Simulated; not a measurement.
**GaP (F-43m): calculation of the dielectric tensor and Born charges from a Python script**

How polarisable is GaP (F-43m), and how large are its Born charges? A script is to give a calculation of the dielectric tensor and Born charges; the system is GaP (F-43m).

All numbers are computed with the Python package of the program. Level of theory: DFT PBE, plane waves, PAW.

**1. The structure**

The structure is cubic, space group F-43m (No. 216). The conventional cell has a = 5.451 Å, b = 5.451 Å, c = 5.451 Å, α = 90.00°, β = 90.00°, γ = 90.00°. Around Ga (site symmetry -43m) lie 4 P at 2.36 Å. Around P (site symmetry -43m) lie 4 Ga at 2.36 Å.

No structure file is read: the coordinates are typed or built in the script.

**2. The code**

File eps_gap.py:

```python
'''Response of GaP to an electric field.'''

import dft as az
import numpy as np

structure = (
    az.Lattice.fcc(5.4505)
    .space_group(216)
    .atom('Ga', (0.0, 0.0, 0.0))
    .atom('P', (0.25, 0.25, 0.75))
    .primitive()
)

# an insulator: whole occupations
calc = (
    structure.calculation()
    .basis(39 * az.Ry)
    .functional('pbe')
    .kpoints(5, 5, 5)
    .accuracy('low')
    .scf(algorithm='density_mixing')
    .occupations('fixed')
    .dielectric()
)
done = calc.run(threads=1, backend='cpu')
response = done.dielectric
eps = np.asarray(response.eps_inf)

print(f'mean eps_inf {np.trace(eps) / 3:.3f}, fraction of exact exchange 1/eps = {3 / np.trace(eps):.3f}')
print(np.array2string(eps, precision=3, suppress_small=True))
for index, (site, z) in enumerate(zip(done.lattice.sites, response.zstar_e)):
    print('Born charge tensor of', site.symbol, index)
    print(np.round(z, 3) + 0.0)
print(f'charge neutrality missed by {response.zstar_sum_residual_pre_e:.4f} e before the sum rule')
```

**3. What the engine is handed**

The engine receives this input:

```yaml
crystal:
  lattice:
    bravais: fcc
    a: 5.4505
  space_group: 216
  atoms:
    - { symbol: Ga, position: [0.0, 0.0, 0.0] }
    - { symbol: P, position: [0.25, 0.25, 0.75] }
  reduce_to_primitive: true
accuracy: low
basis:
  ecutwfc: 530.622031796766
kpoints:
  mp_grid:
    grid: [5, 5, 5]
hamiltonian:
  xc: pbe
scf:
  algorithm: density_mixing
  occupations:
    method: fixed
dielectric: {}
```

**4. Launch**

The run is started by

```
python eps_gap.py
```

Q: Predict the main results. Wanted: free energy; gap on the mesh; electronic dielectric constant; largest mean Born charge.

**Answer**, as computed:

```
                      quantity                               value
                   free energy  -4539.5066 eV (-2269.7533 eV/atom)
               gap on the mesh                             1.60 eV
electronic dielectric constant                               10.37
      largest mean Born charge                       +2.15 e on Ga
```

**Reading.** The mean electronic dielectric constant of 10.37 means a refractive index near 3.22 below the gap, the same along all axes. The ions' share of the static constant isn't in it. On the mesh the gap is 1.60 eV; the true edges may lie between its points. Against the measured gap of GaP, 2.34 eV (indirect; 10 K; quoted in “Stacking defects in GaP nanowires: Electronic structure and optical properties”, 2018, arxiv:1810.01194), the calculated 1.60 eV is off by -31.8 %. Semilocal functionals underestimate gaps, which is the main cause of such a shortfall; excitons and temperature, left out, lower measured gaps and so can't explain it. The Fermi level of a run with fixed occupations marks the highest occupied state on its mesh, not mid-gap. Pressure is positive in compression. This is the electronic (clamped-ion) response; a semilocal gap that is too small tends to raise it. The typed mesh is that of the SCF; the response is solved on denser meshes that the run picks.

**Sources of the measured values.**

“Stacking defects in GaP nanowires: Electronic structure and optical properties”, 2018, arxiv:1810.01194 quotes, for a bulk crystal of GaP at 10 K: band gap 2.34 eV (indirect).

Run times: two timed runs behind this (inputs of 2 atoms) took 23 s of wall time each, on one thread of Arm Neoverse V2. The hosts were shared, and the program was a development build.
